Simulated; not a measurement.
# CaHBr: symmetry broken, then relaxed and further scans

The task, for CaHBr: break the symmetry and see whether a relaxation comes back.

Program: an electronic-structure code. Level of theory: DFT PBEsol, scalar-relativistic, plane waves, PAW. These are calculated values, not measurements.

1 further run of the same task is left out (it didn't finish).

## 1. The system as given

It takes space group P4/nmm (No. 129, tetragonal). The conventional cell has a = 3.802 Å, b = 3.802 Å, c = 7.951 Å, α = 90.00°, β = 90.00°, γ = 90.00°. Ca (site symmetry 4mm) is surrounded by 4 H at 2.29 Å and 4 Br at 2.99 Å. Around H (site symmetry -4m2) lie 4 Ca at 2.29 Å. Br (site symmetry 4mm) has 4 Ca at 2.99 Å as nearest neighbours.

As a file:

```
Ca H Br
1.0
     3.80232    0.00000    0.00000
     0.00000    3.80232    0.00000
     0.00000    0.00000    7.95068
Ca H Br
2 2 2
Direct
  0.00000 0.50000 0.16051
  0.50000 0.00000 0.83949
  0.00000 0.00000 0.00000
  0.50000 0.50000 0.00000
  0.00000 0.50000 0.67575
  0.50000 0.00000 0.32425
```

It is the result of an earlier relaxation at this level (volume 19.16 Å³/atom; gap on the mesh: 3.81 eV).

## 2. Zero of the scan

File input.yaml:

```yaml
crystal:
  lattice:
    - [3.8023158211, 0.0, 0.0]
    - [0.0, 3.8023158211, 0.0]
    - [0.0, 0.0, 7.9506800361]
  atoms:
    - { symbol: Ca, position: [0.0, 0.5, 0.1605107986] }
    - { symbol: Ca, position: [0.5, 0.0, 0.8394892014] }
    - { symbol: H, position: [0.0, 0.0, 0.0] }
    - { symbol: H, position: [0.5, 0.5, 0.0] }
    - { symbol: Br, position: [0.0, 0.5, 0.6757498961] }
    - { symbol: Br, position: [0.5, 0.0, 0.3242501039] }
basis:
  ecutwfc: 420
kpoints:
  mp_grid: { grid: [6, 6, 4] }
hamiltonian:
  xc: pbesol
scf:
  occupations: { method: gaussian, width: 0.05 }
output:
  forces: true
  stress: true
  eigenvalues: true
  write_density: true
  write_potential: true
  elf: true
  volumetric_format: npy
```

Run with:

```sh
$ dft run input.yaml --threads 1 --pin off --max-ram 2560MiB --backend cpu --events-out ev --progress --plain --runs-dir out
```

What it wrote:

```text
Warning: RAYON_NUM_THREADS=1 ignored (pool sized by the plan → 1); use --threads N
Engine: dft, aarch64-unknown-linux-gnu
Pseudopotentials: kind: paw
Pseudopotential: Ca, paw, valence charge 10, recommended cutoff 420 eV (normal), Ca.paw
Pseudopotential: H, paw, valence charge 1, recommended cutoff 420 eV (normal), H.paw
Pseudopotential: Br, paw, valence charge 7, recommended cutoff 420 eV (normal), Br.paw
Functional definition: PBEsol
  exchange = pbesol_x
  correlation = pbesol_c
Crystal: 6 atoms, lattice volume = 114.948 Å³
Basis set: ecut = 420 eV, 2251 PW (Γ), exchange–correlation on 54×54×108 points (8 copies of the dense FFT grid, shifted against one another)
Bands: 24, of which v1, the nominal top of the filled ones, is band 18 counted from 1 (17 counted from 0)
Symmetry: 16 space group operations
Space group: P4/nmm (ITA 129), of the structure as read, at distance tolerance 4.9e-5 Å
k-points: 30 of 144
Non-local potential: Ca, projectors of the file, l = 0: 3, l = 1: 2, l = 2: 2
Non-local potential: H, projectors of the file, l = 0: 2, l = 1: 1
Non-local potential: Br, projectors of the file, l = 0: 2, l = 1: 2, l = 2: 2
PAW form: soft (Blöchl's): semilocal exchange-correlation on the pseudo side does not see the compensation charge
PAW frozen core: Ca, regenerated for the run's functional, and the local potential with it (the file was generated under x = pbe(κ = 0.804, μ = 0.2195149727645171), c = pbe(β = 0.06672455060314922))
PAW frozen core: Br, regenerated for the run's functional, and the local potential with it (the file was generated under x = pbe(κ = 0.804, μ = 0.2195149727645171), c = pbe(β = 0.06672455060314922))
PAW one-centre angular grid: Ca, 110 points (default); XC on 64 Gauss nodes
PAW one-centre angular grid: H, 110 points (default); XC on 64 Gauss nodes
PAW one-centre angular grid: Br, 110 points (default); XC on 64 Gauss nodes
Initial density: superposition of atomic densities (neutral atoms: chi_scale 0, normalization atom), corrected by the library's trained network
Initial wavefunctions: pseudopotential atomic-orbital guess
Functional: x = pbesol(κ = 0.804, μ = 0.12345679012345678), c = pbesol(β = 0.046)
SCF iter   1: F=—  HF=-9099.941876 eV  |F-HF|=—  |Δ(HF+E_count)|=         —  Δρ=5.09e-3  dr2=2.46e-2  ethr=1.77e-3  ⟨swp⟩=9.0  Hψ=4389  notcnv=0
preconditioner: auto → none  [insulator: Δε(μ)=3.745 eV  Ē_g=9.495 eV  σ=0.050 eV  W_gap=1.00  n_scr=16 (ndim 8)  ℏωp=15.5 eV  f_vac=0.001  D(μ)=0.00/eV (n_scr^D=0)  ε∞_Penn≈3.7]
SCF iter   2: F=—  HF=-9099.935365 eV  |F-HF|=—  |Δ(HF+E_count)|=   6.51e-3  Δρ=1.72e-3  dr2=2.80e-3  ethr=6.82e-5  ⟨swp⟩=2.1  Hψ=1213  notcnv=0  defer=14
SCF iter   3: F=—  HF=-9099.935323 eV  |F-HF|=—  |Δ(HF+E_count)|=   4.15e-5  Δρ=5.92e-4  dr2=1.39e-3  ethr=7.77e-6  ⟨swp⟩=2.2  Hψ=1105  notcnv=0  defer=14
SCF iter   4: F=—  HF=-9099.934969 eV  |F-HF|=—  |Δ(HF+E_count)|=   3.54e-4  Δρ=2.29e-4  dr2=2.78e-5  ethr=3.85e-6  ⟨swp⟩=2.0  Hψ=897  notcnv=0  defer=14
SCF iter   5: F=—  HF=-9099.934987 eV  |F-HF|=—  |Δ(HF+E_count)|=   1.81e-5  Δρ=5.68e-5  dr2=2.92e-6  ethr=7.71e-8  ⟨swp⟩=3.0  Hψ=1256  notcnv=0  defer=20
SCF iter   6: F=—  HF=-9099.934989 eV  |F-HF|=—  |Δ(HF+E_count)|=   1.18e-6  Δρ=1.22e-5  dr2=1.67e-7  ethr=8.11e-9  ⟨swp⟩=3.0  Hψ=1209  notcnv=0  defer=20
SCF iter   7: F=-9099.934989 eV  HF=-9099.934989 eV  |F-HF|=1.06e-9  |Δ(HF+E_count)|=   5.05e-9  Δρ=2.41e-6  dr2=6.32e-9  ethr=2.78e-10  ⟨swp⟩=14.1  Hψ=5223  notcnv=0
SCF 1 converged in 7 iterations: F = -9099.934989 eV  dr2 = 6.32e-9
SCF converged after 7 iterations
Free energy (F): -9099.934989 eV
Harris-Foulkes:  -9099.934989 eV  (|F-HF|=1.06e-9)
Internal energy: -9099.934989 eV  (E = F + TS)
E sigma→0 (E₀):  -9099.934989 eV
Fermi energy:    6.345508 eV
--- Per-component energies (eV) ---
  E_band       = -314.453736
  E_kinetic    = 852.050192
  E_local      = -2014.004058  (includes V_loc(G=0)·N_el)
  E_nonlocal   = 272.902495
  E_hartree    = 651.667505
  E_xc         = -814.922088
  E_vxc        = -574.695573  (∫ρ·V_xc dr)
  E_paw        = -6080.093272  (= ΣΔE_a)
  E_vpaw       = -154.041006  (= ΣTr[D̂ρ^β])
  E_aug_tail   = -0.002389  (compensation charges beyond the density's cutoff)
  E_ewald      = -1967.955502
  E_core_change = 0.422129  (= ΣΔE_core)
  E_smearing   = -0.000000  (= −TS)
  E_closure    = -0.000000  (closes the sum)
  Σ components = -9099.934989   (vs F -9099.934989, Δ=0.00e0)
--- Forces (eV/Å), atoms counted from 1 ---
  atom   1  Ca     0.00000000     0.00000000    -0.00473447
  atom   2  Ca    -0.00000000     0.00000000     0.00473447
  atom   3  H      0.00000000     0.00000000     0.00000000
  atom   4  H      0.00000000     0.00000000     0.00000000
  atom   5  Br     0.00000000     0.00000000    -0.00370114
  atom   6  Br     0.00000000     0.00000000     0.00370114
  max |Σ_I F_I| component: 0.00e0 eV/Å
--- Stress (GPa, compression-positive) ---
       -0.020057       0.000000       0.000000
        0.000000      -0.020057       0.000000
        0.000000       0.000000      -0.001624
  P = ⅓ Tr σ = -0.0139 GPa (-0.139 kbar)
--- Band table (eV; the first three rows and the last of 30) ---
  k-point 0: bands = ["-34.2171", "-34.1956", "-15.4397", "-15.3086", "-15.2872", "-15.2872", "-15.2354", "-15.2354", "-9.4722", "-9.1671", "0.4047", "2.8253", "3.1766", "3.1766", "3.2344", "3.5474", "3.5474", "4.2138", "8.3537", "9.0843", "9.7792", "9.7792", "10.1889", "10.2440"]
  k-point 1: bands = ["-34.2171", "-34.1956", "-15.4385", "-15.3100", "-15.2872", "-15.2872", "-15.2354", "-15.2354", "-9.4577", "-9.1820", "0.5233", "2.1086", "3.1687", "3.1687", "3.5565", "3.5565", "3.9897", "4.2164", "8.2996", "9.0571", "9.6419", "9.7753", "9.7753", "10.4256"]
  k-point 2: bands = ["-34.2170", "-34.1956", "-15.4372", "-15.3115", "-15.2871", "-15.2871", "-15.2354", "-15.2354", "-9.4414", "-9.1987", "0.6976", "1.6633", "3.1611", "3.1611", "3.5653", "3.5653", "4.2190", "4.4416", "8.2494", "8.7711", "9.7716", "9.7716", "9.8234", "10.1341"]
  k-point 29: bands = ["-34.1899", "-34.1899", "-15.4273", "-15.4273", "-15.3267", "-15.3267", "-15.3267", "-15.3267", "-8.9543", "-8.9543", "1.4834", "1.4834", "2.0484", "2.0484", "2.7014", "2.7014", "3.3873", "3.3873", "9.2563", "9.2563", "10.0782", "10.0782", "11.7159", "11.7159"]
```

It took 6.3 s on 1 thread of Arm Neoverse V1, shared host; peak memory 0.36 GiB.

Density in a lattice plane of the grid's cell (edges 3.80 and 7.95 Å, at 0.000 of the third edge), which holds Ca and H and Br.

Values in e/Å³, 12 rows by 6 columns:
```
0.31 0.18 0.77 2.63 0.77 0.18
0.07 0.11 2.39 6.80 2.39 0.11
0.06 0.07 0.48 1.69 0.48 0.07
0.06 0.05 0.04 0.04 0.04 0.05
0.03 0.03 0.02 0.02 0.02 0.03
0.02 0.03 0.09 0.15 0.09 0.03
0.03 0.12 0.64 1.07 0.64 0.12
0.06 0.26 1.12 0.14 1.12 0.26
0.06 0.19 0.87 1.15 0.87 0.19
0.07 0.08 0.18 0.28 0.18 0.08
0.31 0.15 0.06 0.05 0.06 0.15
1.86 0.34 0.08 0.07 0.08 0.34
```
Columns run along the first of these edges and rows up along the second, over one cell in 6 and 12 even steps from the bottom left corner. Atoms in the plane (fractional): Ca at (0.50, 0.84), H at (0.00, 0.00), Br at (0.50, 0.32).

ELF in the same plane.

Ten even steps from '0' (0.00) to '9' (1.00):
```
997115651179
971178887117
110488788401
000388888300
000057875000
000001210000
000000000000
000000000000
000001110000
000146764100
003688888630
015888788851
026871017862
027871017872
026887578862
002678887620
111135553111
984100100148
999510001599
999500000599
```
Columns run along the first of these edges and rows up along the second, over one cell in 12 and 20 even steps from the bottom left corner. Atoms in the plane (fractional): Ca at (0.50, 0.84), H at (0.00, 0.00), Br at (0.50, 0.32).

Both are smooth fields of the valence electrons: close to the nuclei they are not physical.

Outside the cores ELF peaks at 1.00 at H; 0.90 in the shell around Br, 0.8 Å from Br.

Reference values: F = -9099.9350 eV; pressure -0.01 GPa; largest force 0.005 eV/Å; gap on the mesh 3.81 eV.

## 3. Breaking the symmetry

All Ca atoms moved 0.3 Å in one direction. Displacements in the unstrained cell, with the mean shift removed:

| atom | ux (Å) | uy (Å) | uz (Å) |
| --- | --- | --- | --- |
| Ca1 | 0.083 | -0.032 | -0.179 |
| Ca2 | 0.083 | -0.032 | -0.179 |
| H3 | -0.042 | 0.016 | 0.089 |
| H4 | -0.042 | 0.016 | 0.089 |
| Br5 | -0.042 | 0.016 | 0.089 |
| Br6 | -0.042 | 0.016 | 0.089 |

## 4. Single point of the disturbed structure

File input.yaml:

```yaml
crystal:
  lattice:
    - [3.8023158211, 0.0, 0.0]
    - [0.0, 3.8023158211, 0.0]
    - [0.0, 0.0, 7.9506800361]
  atoms:
    - { symbol: Ca, position: [0.0219450644, 0.4916363591, 0.1380022347] }
    - { symbol: Ca, position: [0.5219450644, -0.0083636409, 0.8169806375] }
    - { symbol: H, position: [-0.0109725322, 0.0041818205, 0.0112542819] }
    - { symbol: H, position: [0.4890274678, 0.5041818205, 0.0112542819] }
    - { symbol: Br, position: [-0.0109725322, 0.5041818205, 0.687004178] }
    - { symbol: Br, position: [0.4890274678, 0.0041818205, 0.3355043858] }
basis:
  ecutwfc: 420
kpoints:
  mp_grid: { grid: [6, 6, 4] }
hamiltonian:
  xc: pbesol
scf:
  occupations: { method: gaussian, width: 0.05 }
output:
  forces: true
  stress: true
  eigenvalues: true
```

Run with:

```sh
$ dft run input.yaml --threads 1 --pin off --max-ram 2560MiB --backend cpu --events-out ev --progress --plain --runs-dir out
```

What it wrote (excerpt; [...] marks lines left out):

```text
Warning: RAYON_NUM_THREADS=1 ignored (pool sized by the plan → 1); use --threads N
[...]
[... 5 set-up lines as earlier in the session ...]
[...]
Crystal: 6 atoms, lattice volume = 114.948 Å³
[...]
  atom   3  H      0.10246652    -0.20743992    -0.70398664
  atom   4  H      0.56050327    -0.03441493    -0.78797168
  atom   5  Br     0.40221901    -0.16186031    -0.37732313
  atom   6  Br     0.09190145    -0.03750183    -0.18457030
[...]
--- Stress (GPa, compression-positive) ---
        1.825197      -0.138869      -0.973611
       -0.138869       1.642377       0.369945
       -0.973611       0.369945      -0.624765
  P = ⅓ Tr σ = 0.9476 GPa (9.476 kbar)
--- Band table (eV; the first three rows and the last of 76) ---
[... band rows left out ...]
[...]
```

Run time: 18 s. Hardware: 1 thread of Arm Neoverse V1, shared host; peak memory 0.41 GiB.

## 5. A run with other settings

Changes to input.yaml since step 4:

```diff
@@ -18,7 +18,9 @@
   xc: pbesol
+  hubbard: { sites: [{ species: Ca, l: p, u_eff: -5.0 }] }
 scf:
   occupations: { method: gaussian, width: 0.05 }
+  max_iter: 60
 output:
   forces: true
+  eigenvalues: true
   stress: true
-  eigenvalues: true
```

Run with:

```sh
$ dft run input.yaml --threads 1 --pin off --max-ram 2560MiB --backend cpu --events-out ev --progress --plain --runs-dir out
```

What it wrote (excerpt; [...] marks lines left out):

```text
Warning: RAYON_NUM_THREADS=1 ignored (pool sized by the plan → 1); use --threads N
Ca: projections on atomic orbitals take those of the free atom [Ne] 3s2 3p6 4s2, of charge +0.00 (hamiltonian.pseudopotentials.projection_atoms); the dataset's partial waves leave at most 2.9e-7 of an orbital's norm unspanned inside its sphere
[...]
  atom   4  H      0.60664848    -0.04084495    -0.78128297
  atom   5  Br     0.43563589    -0.17486296    -0.50451750
  atom   6  Br     0.11349796    -0.04591678    -0.11824808
[...]
--- Stress (GPa, compression-positive) ---
        1.511211      -0.141522      -0.998704
       -0.141522       1.321934       0.379602
       -0.998703       0.379602      -0.726868
  P = ⅓ Tr σ = 0.7021 GPa (7.021 kbar)
--- Band table (eV; the first three rows and the last of 76) ---
[... band rows left out ...]
[...]
Occupation matrices written to <dir>
```

Run time: 34 s. Hardware: 1 thread of Arm Neoverse V1, shared host; peak memory 0.48 GiB.

## 6. Can this result be trusted?

This run ends as converged. That alone doesn't make the input a sound one.

Look at the input: hamiltonian.hubbard.sites is [{species: Ca, l: p, u_eff: -5.0}]. The Hubbard parameter is far from any physical value.

The way back: delete hamiltonian.hubbard.sites.

| run | ending | energy change | pressure (GPa) | gap (eV) | force (eV/Å) | cycles | time |
| --- | --- | --- | --- | --- | --- | --- | --- |
| step 4 | converged | 0 | 0.9 | 3.39 | 1.35 | 7 | 18 s |
| altered | converged | -740.3 meV/atom (U changed: no physical gain or loss) | 0.7 | 3.67 | 1.46 | 11 | 34 s |

Changing the Hubbard U moves the energy by -740.3 meV/atom, and the gap on the mesh goes from 3.39 to 3.67 eV and the largest force goes from 1.35 to 1.46 eV/Å. The U term adds an energy of its own, so the shift says nothing about which run is better. Cost: 11 SCF cycles against 7, 34 s against 18 s.

(Part 1 of 3 ends here.)
